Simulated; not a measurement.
# C2H6AsN: single points with varied inputs, part 2 of 2

Gaussian basis; the settings change from run to run. Earlier steps stand in the parts before.

## 8. B3LYP/def2-SVP

Options: multiplicity 3, atoms shaken by 0.08 Å, relativity set to none, high accuracy.

Input file in.yaml:

```yaml
crystal:
  periodic: [false, false, false]
  atoms:
    - {symbol: C, position_ang: [-0.764890, 1.954853, -0.203210]}
    - {symbol: N, position_ang: [-0.946181, 0.784923, -0.195543]}
    - {symbol: As, position_ang: [-0.329909, -0.573493, 1.008834]}
    - {symbol: C, position_ang: [0.650928, -1.675507, -0.270265]}
    - {symbol: H, position_ang: [-0.030637, 2.390802, 0.450773]}
    - {symbol: H, position_ang: [-1.275854, 2.536122, -0.775709]}
    - {symbol: H, position_ang: [1.069017, 0.316215, 1.436504]}
    - {symbol: H, position_ang: [-0.498496, -2.160823, -0.667614]}
    - {symbol: H, position_ang: [1.122056, -2.435769, 0.189520]}
    - {symbol: H, position_ang: [1.055840, -1.132355, -0.992993]}
basis:
  gaussian: {orbitals: def2-SVP}
magnetization: {spin_polarized: true, initial_magnetization: 2}
hamiltonian: {xc: {name: B3LYP}, pseudopotentials: {relativity: none}}
accuracy: high
output: {forces: true}
```

On the command line:

```console
> dft run in.yaml --threads 4 --pin off --events-out ev --progress --plain --max-ram 10444MiB
```

What it wrote, cut to the lines that bear on the results:

```text
Functional definition: B3LYP
  name "B3LYP"
  cite "Stephens, Devlin, Chabalowski & Frisch, J. Phys. Chem. 98, 11623 (1994) doi:10.1021/j100096a001"
  cite "Becke, Phys. Rev. A 38, 3098 (1988) doi:10.1103/PhysRevA.38.3098"
  cite "Lee, Yang & Parr, Phys. Rev. B 37, 785 (1988) doi:10.1103/PhysRevB.37.785"
  cite "Vosko, Wilk & Nusair, Can. J. Phys. 58, 1200 (1980) doi:10.1139/p80-159"
[...]
2402 factors; integrals over basis functions are off by at most 8.4e-9 eV
[...]
mean field -64487.23546410 eV, -2369.8621922874 hartree, gradient 2.1e-8 eV, S^2 2.006025; 2 other end points of the search recorded, 0 dependent functions left out
[...]
reference -64487.23550517 eV, -2369.8621937969 hartree; 30, 28 occupied and 74, 76 virtual orbitals, 2402 factors
Total energy: -64487.23550517 eV, -2369.8621937969 hartree
Atom 0 at    -0.764890     1.954853    -0.203210 Å, force     3.617188     7.237988     2.917955 eV/Å
Atom 1 at    -0.946181     0.784923    -0.195543 Å, force     0.255524   -11.903317     0.185891 eV/Å
Atom 2 at    -0.329909    -0.573493     1.008834 Å, force     1.075193     0.639873     1.973854 eV/Å
Atom 3 at     0.650928    -1.675507    -0.270265 Å, force    -8.626950    -0.834209     0.466737 eV/Å
Atom 4 at    -0.030637     2.390802     0.450773 Å, force     0.911878     0.512173     0.381915 eV/Å
Atom 5 at    -1.275854     2.536122    -0.775709 Å, force    -3.763807     4.522679    -3.784325 eV/Å
Atom 6 at     1.069017     0.316215     1.436504 Å, force    -1.568417    -0.419796    -0.500750 eV/Å
Atom 7 at    -0.498496    -2.160823    -0.667614 Å, force     3.581572     0.829925     0.296587 eV/Å
Atom 8 at     1.122056    -2.435769     0.189520 Å, force     2.207898    -2.874853     1.666290 eV/Å
Atom 9 at     1.055840    -1.132355    -0.992993 Å, force     2.309921     2.289536    -3.604152 eV/Å
Dipole moment:     0.095482    -0.118177    -0.047751 e Å
```

Wall time 7.5 s (4 threads of Arm Neoverse V1, shared host); peak memory 0.66 GiB.

Largest force 11.908 eV/Å, dipole 0.76 D, ⟨S²⟩ 2.006.

## 9. wB97X-V/def2-mTZVPP

Options: high accuracy, the search for lower states set to light.

Input file in.yaml:

```yaml
crystal:
  periodic: [false, false, false]
  atoms:
    - {symbol: C, position_ang: [-0.740756, 1.911463, -0.129161]}
    - {symbol: N, position_ang: [-1.057656, 0.694030, -0.128438]}
    - {symbol: As, position_ang: [-0.277481, -0.497554, 1.078919]}
    - {symbol: C, position_ang: [0.490833, -1.677057, -0.283204]}
    - {symbol: H, position_ang: [0.035819, 2.357750, 0.509871]}
    - {symbol: H, position_ang: [-1.256180, 2.596642, -0.809994]}
    - {symbol: H, position_ang: [1.017920, 0.287231, 1.352494]}
    - {symbol: H, position_ang: [-0.325929, -2.209900, -0.769727]}
    - {symbol: H, position_ang: [1.143154, -2.401030, 0.207132]}
    - {symbol: H, position_ang: [1.053276, -1.112774, -1.025091]}
basis:
  gaussian: {orbitals: def2-mTZVPP}
hamiltonian: {xc: {name: wB97X-V}}
accuracy: high
scf: {lower_state_search: light}
output: {forces: true}
```

Launched as before.

What it wrote, cut to the lines that bear on the results:

```text
Functional definition: wB97X-V
  name "wB97X-V"
  cite "Mardirossian & Head-Gordon, Phys. Chem. Chem. Phys. 16, 9904 (2014) doi:10.1039/C3CP54374A"
  cite "Becke, J. Chem. Phys. 107, 8554 (1997) doi:10.1063/1.475007"
  cite "Vydrov & Van Voorhis, J. Chem. Phys. 133, 244103 (2010) doi:10.1063/1.3521275"
[...]
      + integral(e_c_pw_opposite_spin*poly(b97_u_opposite, cos0, cos1)) + vv10(b, c)
2702 factors; integrals over basis functions are off by at most 1.7e-8 eV
414 factors; integrals over basis functions are off by at most 2.4e-9 eV
[...]
mean field -64496.67144820 eV, -2370.2089583073 hartree, gradient 5.9e-8 eV, S^2 0.000000; 0 other end points of the search recorded, 0 dependent functions left out
[...]
reference -64496.67144804 eV, -2370.2089583013 hartree; 29, 29 occupied and 99, 99 virtual orbitals, 2702 factors
Total energy: -64496.67144804 eV, -2370.2089583013 hartree
Atom 0 at    -0.740756     1.911463    -0.129161 Å, force     0.041930     0.235917    -0.033905 eV/Å
Atom 1 at    -1.057656     0.694030    -0.128438 Å, force    -0.131438    -0.140375    -0.067071 eV/Å
Atom 2 at    -0.277481    -0.497554     1.078919 Å, force     0.226433     0.022228     0.142688 eV/Å
Atom 3 at     0.490833    -1.677057    -0.283204 Å, force    -0.066342     0.059039     0.101017 eV/Å
Atom 4 at     0.035819     2.357750     0.509871 Å, force     0.019496    -0.017297     0.038072 eV/Å
Atom 5 at    -1.256180     2.596642    -0.809994 Å, force    -0.005287     0.021962    -0.028760 eV/Å
Atom 6 at     1.017920     0.287231     1.352494 Å, force    -0.157513    -0.077587    -0.023146 eV/Å
Atom 7 at    -0.325929    -2.209900    -0.769727 Å, force    -0.030247    -0.054547    -0.060894 eV/Å
Atom 8 at     1.143154    -2.401030     0.207132 Å, force     0.060611    -0.071746    -0.000404 eV/Å
Atom 9 at     1.053276    -1.112774    -1.025091 Å, force     0.042356     0.022407    -0.067597 eV/Å
Dipole moment:     0.315084     0.129729    -0.002630 e Å
```

Run time: 27 s. Hardware: 4 threads of Arm Neoverse V1, shared host; peak memory 0.81 GiB.

Largest force 0.269 eV/Å, dipole 1.64 D.

## 10. r2SCAN50/def2-TZVPD

Set apart from the defaults: atoms shaken by 0.15 Å, finite nuclei, D4 dispersion.

Input file in.yaml:

```yaml
crystal:
  periodic: [false, false, false]
  atoms:
    - {symbol: C, position_ang: [-0.692364, 1.933997, 0.098731]}
    - {symbol: N, position_ang: [-1.101206, 0.673404, 0.078997]}
    - {symbol: As, position_ang: [-0.101717, -0.545489, 0.974958]}
    - {symbol: C, position_ang: [0.247988, -1.629103, -0.607034]}
    - {symbol: H, position_ang: [-0.043026, 2.119025, 0.587311]}
    - {symbol: H, position_ang: [-1.142994, 2.859264, -0.985293]}
    - {symbol: H, position_ang: [0.970488, 0.083254, 1.452004]}
    - {symbol: H, position_ang: [-0.492799, -2.108308, -0.864877]}
    - {symbol: H, position_ang: [1.118024, -2.626084, 0.301048]}
    - {symbol: H, position_ang: [1.040858, -1.100583, -1.028549]}
basis:
  gaussian: {orbitals: def2-TZVPD, nuclear_model: gaussian}
hamiltonian: {xc: {name: r2SCAN50}, dispersion: d4}
output: {forces: true}
```

Same command.

What it wrote, cut to the lines that bear on the results:

```text
Functional definition: r2SCAN50
  name "r2SCAN50"
  cite "Bursch, Neugebauer, Ehlert & Grimme, J. Chem. Phys. 156, 134105 (2022) doi:10.1063/5.0086040"
  cite "Furness, Kaplan, Ning, Perdew & Sun, J. Phys. Chem. Lett. 11, 8208 (2020) doi:10.1021/acs.jpclett.0c02405"
  cite "Furness, Kaplan, Ning, Perdew & Sun, J. Phys. Chem. Lett. 11, 9248 (2020) doi:10.1021/acs.jpclett.0c03077"
  parent r2scan
[...]
1423 factors; their error is unknown
[...]
mean field -64491.61928228 eV, -2370.0232946343 hartree, gradient 2.8e-5 eV, S^2 0.000000; 0 other end points of the search recorded, 0 dependent functions left out
[...]
reference -64491.61929087 eV, -2370.0232949497 hartree; 29, 29 occupied and 190, 190 virtual orbitals, 1423 factors
Total energy: -64491.69122213 eV, -2370.0259383750 hartree
Atom 0 at    -0.692364     1.933997     0.098731 Å, force   -17.231986    -7.290069   -14.805621 eV/Å
Atom 1 at    -1.101206     0.673404     0.078997 Å, force     1.449973     5.931611    -0.940074 eV/Å
Atom 2 at    -0.101717    -0.545489     0.974958 Å, force    -6.387521    -4.191977     0.039453 eV/Å
Atom 3 at     0.247988    -1.629103    -0.607034 Å, force    10.623306     2.540660     8.472169 eV/Å
Atom 4 at    -0.043026     2.119025     0.587311 Å, force    14.818407     5.501398    10.862332 eV/Å
Atom 5 at    -1.142994     2.859264    -0.985293 Å, force     1.231903    -2.963983     4.113735 eV/Å
Atom 6 at     0.970488     0.083254     1.452004 Å, force     4.699220     2.563979     0.671718 eV/Å
Atom 7 at    -0.492799    -2.108308    -0.864877 Å, force    -7.098642    -4.570007    -3.353205 eV/Å
Atom 8 at     1.118024    -2.626084     0.301048 Å, force    -2.501112     2.548534    -2.885322 eV/Å
Atom 9 at     1.040858    -1.100583    -1.028549 Å, force     0.396452    -0.070145    -2.175185 eV/Å
Dipole moment:     0.469921     0.195632    -0.116364 e Å
```

It took 6 s on 4 threads of Arm Neoverse V1, shared host; peak memory 0.65 GiB.

Largest force 23.860 eV/Å, dipole 2.51 D.

## 11. The runs in one table

| level | charge | multiplicity | geometry | functions | energy (eV) | time |
| --- | --- | --- | --- | --- | --- | --- |
| r2SCAN/STO-3G | 0 | 1 | relaxed | 39 | -63769.284 | 2.7 s |
| B3LYP5/def2-SVP | 0 | 1 | relaxed | 104 | -64487.107 | 2.2 s |
| PBE/def2-TZVPP | 0 | 1 | relaxed | 225 | -64489.830 | 1.6 s |
| CAM-B3LYP/aug-cc-pVDZ | 0 | 1 | relaxed | 159 | -64502.992 | 2.2 s |
| wB97/STO-3G | 0 | 1 | relaxed | 39 | -63772.339 | 1.4 s |
| LC-wPBE/aug-cc-pVDZ | 0 | 3 | relaxed | 159 | -64487.357 | 11 s |
| B3LYP/def2-SVP | 0 | 3 | shaken | 104 | -64487.236 | 7.5 s |
| wB97X-V/def2-mTZVPP | 0 | 1 | relaxed | 128 | -64496.671 | 27 s |
| r2SCAN50/def2-TZVPD | 0 | 1 | shaken | 219 | -64491.691 | 6 s |

## 12. Summary of results

What follows sums up all 2 parts.

| quantity | value |
| --- | --- |
| runs | 9 |
| quickest | wB97/STO-3G, 1.4 s |
| slowest | wB97X-V/def2-mTZVPP, 27 s |
| spread of total energies, same state and geometry | 733.7 eV |
| dipole, same state and geometry | 1.36 to 1.70 D |

**Reading.** Run time spans a factor of 20, from wB97/STO-3G to wB97X-V/def2-mTZVPP. The jobs differ in tasks and options as well as level. The totals spread over 734 eV; they can't be compared across methods or bases. At the PBE0-D4/def2-TZVP geometry and in the same state, the sound runs without point charges leave forces up to 3.79 eV/Å (r2SCAN/STO-3G), against 23.9 eV/Å where the atoms were moved. At that geometry and state the dipole changes by 25 % between the lowest and highest value.
